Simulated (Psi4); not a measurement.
**A workflow on SiHCl3 (trichlorosilane)**

Wanted: a structure relaxation (B97-3c/def2-mTZVP), then the harmonic vibrations of SiHCl3 (trichlorosilane). 

Program for the calculation: Psi4 1.11.

**Measured values to compare with.**

NIST CCCBDB quotes, for the gas: dipole moment 0.86 D.

How close the calculation comes is told below.

## 1. The structure to begin with

SiHCl3 has 5 atoms, charge 0, and is taken as a singlet. As SMILES, `Cl[SiH](Cl)Cl`. All atoms were displaced at random from a relaxed shape. The run starts from this shape.

Bond lengths: Cl1–Si2 1.988 Å, Si2–Cl3 1.879 Å, Si2–Cl4 2.015 Å, Si2–H5 1.578 Å. Angles: Cl1–Si2–Cl3 116.6°, Cl1–Si2–Cl4 106.1°, Cl3–Si2–Cl4 113.2°, Cl1–Si2–H5 109.9°, Cl3–Si2–H5 105.4°, Cl4–Si2–H5 105.0°.

## 2. A geometry optimisation at B97-3c/def2-mTZVP (density fitting) (run 1)

calc.in

```
memory 1600 MB

molecule m {
  Cl     1.608172    -0.660206     0.886623
  Si    -0.058332     0.035317     0.056188
  Cl    -0.048364     1.840731    -0.464050
  Cl    -0.497123    -1.223748    -1.453955
  H     -1.261987    -0.103696     1.066872
  symmetry c1
}

set {
  reference rks
  geom_maxiter 60
}

energy_value, wavefunction = optimize("b97-3c", return_wfn=True)
```

Run with:

```bash
psi4 -i calc.in -o calc.out -n 1
```

calc.out:

```text
Psi4 1.11 release

gradient() will perform analytic gradient computation.

   => Loading Basis Set <=

    Name: DEF2-MTZVP
    Role: ORBITAL
    Keyword: BASIS

   => B973C: Empirical Dispersion <=

        s6 =       1.000000
        s8 =       1.500000
        a1 =       0.370000
        a2 =       4.100000
        s9 =       1.000000

         ---------------------------------------------------------
                                   SCF
                              RKS Reference
                        1 Threads,   1525 MiB Core
         ---------------------------------------------------------

  ==> Geometry <==

    Molecular point group: c1
    Full point group: C1

    Geometry (in Angstrom), charge = 0, multiplicity = 1:

       Center              X                  Y                   Z               Mass
    ------------   -----------------  -----------------  -----------------  -----------------
         CL           1.352314744261    -0.655516337681     1.136221405285    34.968852682000
         SI          -0.314189255739     0.040006662319     0.305786405285    27.976926534650
         CL          -0.304221255739     1.845420662319    -0.214451594715    34.968852682000
         CL          -0.752980255739    -1.219058337681    -1.204356594715    34.968852682000
         H           -1.517844255739    -0.099006337681     1.316470405285     1.007825032230

  Running in c1 symmetry.

  Rotational constants: A =      0.08897  B =      0.08357  C =      0.04569 [cm^-1]
  Rotational constants: A =   2667.36202  B =   2505.24017  C =   1369.79736 [MHz]
  Nuclear repulsion =  348.425498842173454

  Charge       = 0
  Multiplicity = 1
  Electrons    = 66
  Nalpha       = 33
  Nbeta        = 33

  ==> Algorithm <==

  SCF Algorithm Type is DF.
  DIIS enabled.
  MOM disabled.
  Fractional occupation disabled.
  Guess Type is SAD.
  Energy threshold   = 1.00e-08
  Density threshold  = 1.00e-08
  Integral threshold = 1.00e-12

  ==> Primary Basis <==

  Basis Set: DEF2-MTZVP
    Blend: DEF2-MTZVP
    Number of shells: 43
    Number of basis functions: 91
    Number of Cartesian functions: 95
    Spherical Harmonics?: true
    Max angular momentum: 2

  ==> DFT Potential <==

   => LibXC <=

    Version 7.1.2

   => Composite Functional: B973C <=

    Deriv               =              1
    GGA                 =           TRUE
    Meta                =          FALSE

    Exchange Hybrid     =          FALSE
    MP2 Hybrid          =          FALSE

   => Exchange-Correlation Functionals <=

   => LibXC Density Thresholds  <==

    XC_GGA_XC_B97_3C:  1.00E-14

   => Molecular Quadrature <=

    Radial Scheme          =       TREUTLER
    Pruning Scheme         =           NONE
    Nuclear Scheme         =       TREUTLER

    Blocking Scheme        =         OCTREE
    BS radius alpha        =              1
    Pruning alpha          =              1
    Radial Points          =             75
    Spherical Points       =            302
    Total Points           =         106355
    Total Blocks           =            875
    Max Points             =            256
    Max Functions          =             84
    Weights Tolerance      =       1.00E-15

   => Loading Basis Set <=

    Name: (DEF2-MTZVP AUX)
    Role: JKFIT
    Keyword: DF_BASIS_SCF

  ==> Integral Setup <==

  DFHelper Memory: AOs need 0.035 GiB; user supplied 0.916 GiB.
  SCF_SUBTYPE=INCORE selected. In-core MEM_DF algorithm will be used.
  Using in-core AOs.

  ==> MemDFJK: Density-Fitted J/K Matrices <==

    J tasked:                   Yes
    K tasked:                    No
    wK tasked:                   No
    Memory [MiB]:               937
    Algorithm:                 Core
    Schwarz Cutoff:           1E-12
    Mask sparsity (%):       4.2990
    Fitting Condition:        1E-10

   => Auxiliary Basis Set <=

  Basis Set: (DEF2-MTZVP AUX)
    Blend: DEF2-UNIVERSAL-JKFIT
    Number of shells: 158
    Number of basis functions: 530
    Number of Cartesian functions: 640
    Spherical Harmonics?: true
    Max angular momentum: 4

  Cached 100.0% of DFT collocation blocks in 0.202 [GiB].

  Minimum eigenvalue in the overlap matrix is 8.5303106497E-03.
  Reciprocal condition number of the overlap matrix is 1.8764533870E-03.
    Using symmetric orthogonalization.

  ==> Pre-Iterations <==

  SCF Guess: Superposition of Atomic Densities via on-the-fly atomic UHF (no occupation information).

   -------------------------
    Irrep   Nso     Nmo
   -------------------------
     A         91      91
   -------------------------
    Total      91      91
   -------------------------

  ==> Iterations <==

                           Total Energy        Delta E     RMS |[F,P]|

[... 2 lines left out ...]
   @DF-RKS iter   2: -1670.50321380859896   -7.09559e-03   4.95330e-03 DIIS/ADIIS
[... 5 lines left out ...]
   @DF-RKS iter   8: -1670.59815178772419   -4.36353e-08   6.56649e-07 DIIS
[... 36 lines left out ...]
  @DF-RKS Final Energy: -1670.59815178987992
[... 8 lines left out ...]
    VV10 Nonlocal Energy =                  0.0000000000000000
[... 139 lines left out ...]
	                                 ==> Convergence Check <==
[... 142 lines left out ...]
   @DF-RKS iter   0: -1670.59080762805434   -1.67059e+03   2.85525e-03
[... 5 lines left out ...]
   @DF-RKS iter   6: -1670.61342885725799   -1.48959e-08   4.38850e-07 DIIS
[... 11 lines left out ...]
    Final Occupation by Irrep:
[... 13 lines left out ...]
    Empirical Dispersion Energy =          -0.0264167887334412
[... 61 lines left out ...]
    Weights Tolerance      =       1.00E-15
[... 163 lines left out ...]
                           Total Energy        Delta E     RMS |[F,P]|
[... 6 lines left out ...]
   @DF-RKS iter   5: -1670.61684591066660   -1.48450e-06   3.16458e-06 DIIS
[... 11 lines left out ...]
    Final Occupation by Irrep:
[... 13 lines left out ...]
    Empirical Dispersion Energy =          -0.0256615131852480
[... 61 lines left out ...]
    Weights Tolerance      =       1.00E-15
[... 163 lines left out ...]
                           Total Energy        Delta E     RMS |[F,P]|
[... 6 lines left out ...]
   @DF-RKS iter   5: -1670.61726608575168   -1.84266e-07   1.55841e-06 DIIS
[... 16 lines left out ...]
  @DF-RKS Final Energy: -1670.61726609796528
[... 8 lines left out ...]
    VV10 Nonlocal Energy =                  0.0000000000000000
[... 108 lines left out ...]
	                                 ==> Convergence Check <==
[... 111 lines left out ...]
   @DF-RKS iter   0: -1670.61708809687070   -1.67062e+03   1.79943e-04
[... 5 lines left out ...]
   @DF-RKS iter   6: -1670.61734038308737   -4.25644e-10   1.59989e-07 DIIS
[... 19 lines left out ...]
    Nuclear Repulsion Energy =            336.3804053038549569
[... 5 lines left out ...]
    Total Energy =                      -1670.6173403832090116
[... 109 lines left out ...]
	Measures of convergence in internal coordinates in au.
[... 99 lines left out ...]
   @DF-RKS iter   1: -1670.61735299134989    5.33200e-04   2.93249e-05 DIIS
[... 5 lines left out ...]
   @DF-RKS iter   7: -1670.61735829354188   -3.11502e-11   1.09793e-08 DIIS
[... 19 lines left out ...]
    One-Electron Energy =               -2979.1830697362356659
[... 19 lines left out ...]
 Dipole X            :          1.3957010           -1.6944756           -0.2987746
[... 99 lines left out ...]
	   Step    Total Energy     Delta E     Max Force     RMS Force      Max Disp      RMS Disp
[... 95 lines left out ...]
   @DF-RKS iter   2: -1670.61735959670841    9.67927e-07   2.08226e-05 DIIS
[... 5 lines left out ...]
  Energy and wave function converged.
[... 19 lines left out ...]
    DFT Exchange-Correlation Energy =    -105.9110419163271501
[... 19 lines left out ...]
 Dipole Z            :         -1.2781447            1.5472905            0.2691458
[... 169 lines left out ...]
    Weights Tolerance      =       1.00E-15
[... 25 lines left out ...]
   @DF-RKS iter   4: -1670.61736382537129   -5.79575e-10   1.97983e-07 DIIS
[... 19 lines left out ...]
    Nuclear Repulsion Energy =            336.4360336883354989
[... 5 lines left out ...]
    Total Energy =                      -1670.6173638255463629
[... 109 lines left out ...]
	Measures of convergence in internal coordinates in au.
[... 99 lines left out ...]
   @DF-RKS iter   1: -1670.61736343655662   -2.60259e-04   3.24905e-06 DIIS
[... 5 lines left out ...]
  Energy and wave function converged.
[... 26 lines left out ...]
    Final Occupation by Irrep:
              A
    DOCC [    33 ]
    NA   [    33 ]
    NB   [    33 ]

  @DF-RKS Final Energy: -1670.61736349562580

   => Energetics <=

    Nuclear Repulsion Energy =            336.3712255529932804
    One-Electron Energy =               -2978.9599208168697260
    Two-Electron Energy =                1077.9072951926616497
    DFT Exchange-Correlation Energy =    -105.9106013766295717
    Empirical Dispersion Energy =          -0.0253620477813431
    VV10 Nonlocal Energy =                  0.0000000000000000
    Total Energy =                      -1670.6173634956257956

Computation Completed

Properties will be evaluated at   0.000000,   0.000000,   0.000000 [a0]

Properties computed using the SCF density matrix

 Multipole Moments:

 ------------------------------------------------------------------------------------
     Multipole            Electronic (a.u.)      Nuclear  (a.u.)        Total (a.u.)
 ------------------------------------------------------------------------------------

 L = 1.  Multiply by 2.5417464519 to convert [e a0] to [Debye]
 Dipole X            :          1.3965847           -1.6926487           -0.2960639
 Dipole Y            :          0.1622506           -0.1969454           -0.0346949
 Dipole Z            :         -1.2752013            1.5447579            0.2695566
 Magnitude           :                                                    0.4018935

 ------------------------------------------------------------------------------------

	total time  =          2 seconds =       0.03 minutes

         ------------------------------------------------------------
                                   SCF GRAD
         ------------------------------------------------------------

  ==> Geometry <==

    Molecular point group: c1
    Full point group: C1

    Geometry (in Angstrom), charge = 0, multiplicity = 1:

       Center              X                  Y                   Z               Mass
    ------------   -----------------  -----------------  -----------------  -----------------
         CL           1.383777402830    -0.626436804571     1.201411149523    34.968852682000
         SI          -0.381485936347    -0.044541456222     0.347891717172    27.976926534650
         CL          -0.240964231038     1.904213037797    -0.256734659594    34.968852682000
         CL          -0.795594678903    -1.237256235088    -1.261353283183    34.968852682000
         H           -1.457622369122    -0.169478621395     1.330472130452     1.007825032230

  Nuclear repulsion =  336.371225552993280

   => Molecular Quadrature <=

    Radial Scheme          =       TREUTLER
    Pruning Scheme         =           NONE
    Nuclear Scheme         =       TREUTLER

    Blocking Scheme        =         OCTREE
    BS radius alpha        =              1
    Pruning alpha          =              1
    Radial Points          =             75
    Spherical Points       =            302
    Total Points           =         106385
    Total Blocks           =            869
    Max Points             =            256
    Max Functions          =             82
    Weights Tolerance      =       1.00E-15

  -Total Gradient:
     Atom            X                  Y                   Z
    ------   -----------------  -----------------  -----------------
       1        0.000068766945     0.000056327240    -0.000050450100
       2       -0.000059564573    -0.000011401341     0.000024168981
       3        0.000053960923     0.000090190998     0.000173016989
       4       -0.000105369994    -0.000108197649    -0.000079407896
       5        0.000015713284    -0.000006170285    -0.000019408795

	total time  =          1 seconds =       0.02 minutes

    			-----------------------------------------

    			 OPTKING 3.0: for geometry optimizations

    			        with contributions from

    			-----------------------------------------

	                            ===> Fragment 1 <==

	 Z (Atomic Numbers)          Masses                          Geom
	      17.000000            34.968853          2.61496031 -1.18379400  2.27033804
	      14.000000            27.976927         -0.72090394 -0.08417115  0.65742007
	      17.000000            34.968853         -0.45535640  3.59844113 -0.48515819
	      17.000000            34.968853         -1.50345605 -2.33807543 -2.38361225
	       1.000000             1.007825         -2.75450707 -0.32026818  2.51422794

	 - Coordinate -           - BOHR/RAD -       - ANG/DEG -
	 R(1,2)           =         3.865057           2.045300
	 R(2,3)           =         3.864924           2.045229
	 R(2,4)           =         3.865275           2.045415
[... 18 lines of this table left out ...]
	 O(5,2,3,4)       =         0.960129          55.011363

	        --- Internal Coordinate Step in ANG or DEG, aJ/ANG or AJ/DEG ---
	-------------------------------------------------------------------------------
	           Coordinate      Previous         Force          Change          New
	           ----------      --------        ------          ------        ------
	               R(1,2)       2.04530       -0.00017       -0.00013       2.04517
	               R(2,3)       2.04523       -0.00033       -0.00017       2.04506
	               R(2,4)       2.04542       -0.00129       -0.00034       2.04507
[... 18 lines of this table left out ...]
	           O(5,2,3,4)      55.01136       -0.00000       -0.04389      54.96748
	-------------------------------------------------------------------------------

	                                 ==> Convergence Check <==

	Measures of convergence in internal coordinates in au.

	Criteria marked as inactive (o), active & met (*), and active & unmet ( ).

	----------------------------------------------------------------------------------------------
	   Step    Total Energy     Delta E     Max Force     RMS Force      Max Disp      RMS Disp
	----------------------------------------------------------------------------------------------
	  Convergence Criteria     1.00e-06 *    3.00e-04 *             o    1.20e-03 *             o
	----------------------------------------------------------------------------------------------
	     9   -1670.61736350    3.30e-07 *    1.56e-04 *    7.83e-05 o    1.10e-03 *    5.54e-04 o  ~
	----------------------------------------------------------------------------------------------

Next Geometry in Ang
	Fragment 1 (Ang)

	   Cl   1.3833841715  -0.6271226387   1.2011722225
	   Si  -0.3816437648  -0.0443441483   0.3480785640
	   Cl  -0.2413873243   1.9039739085  -0.2574286539
	   Cl  -0.7947577977  -1.2366273479  -1.2613072358
	    H  -1.4574850974  -0.1693798532   1.3311721576

    Final optimized geometry and variables:
    Molecular point group: c1
    Full point group: C1

    Geometry (in Angstrom), charge = 0, multiplicity = 1:

    CL           1.383777402830    -0.626436804571     1.201411149523
    SI          -0.381485936347    -0.044541456222     0.347891717172
    CL          -0.240964231038     1.904213037797    -0.256734659594
    CL          -0.795594678903    -1.237256235088    -1.261353283183
    H           -1.457622369122    -0.169478621395     1.330472130452

    Psi4 run time: 0:00:31.65

[set-up sections that repeat, and orbital energies of the middle runs, are left out above]
```

The script printed:

```text
Optimizer: Optimization complete!
```

Wall time 33 s (1 thread of Intel Xeon 6975P-C (Granite Rapids), shared host); peak memory 0.49 GiB.

Step by step:

```
step  energy from the first frame kept (eV)  largest force (eV/Å)
   0                                 0.0000                5.1027
   1                                -0.4157                2.1550
   2                                -0.5087                0.7119
   3                                -0.5201                0.3571
   4                                -0.5221                0.1681
   5                                -0.5226                0.0587
   6                                -0.5227                0.0146
   7                                -0.5228                0.0095
   8                                -0.5228                0.0104
```

After the run. Bond lengths: Cl1–Si2 2.045 Å, Si2–Cl3 2.045 Å, Si2–Cl4 2.045 Å, Si2–H5 1.463 Å. Angles: Cl1–Si2–Cl3 109.6°, Cl1–Si2–Cl4 109.7°, Cl3–Si2–Cl4 109.7°, Cl1–Si2–H5 109.3°, Cl3–Si2–H5 109.3°, Cl4–Si2–H5 109.3°.

[end of part 1 of 2]
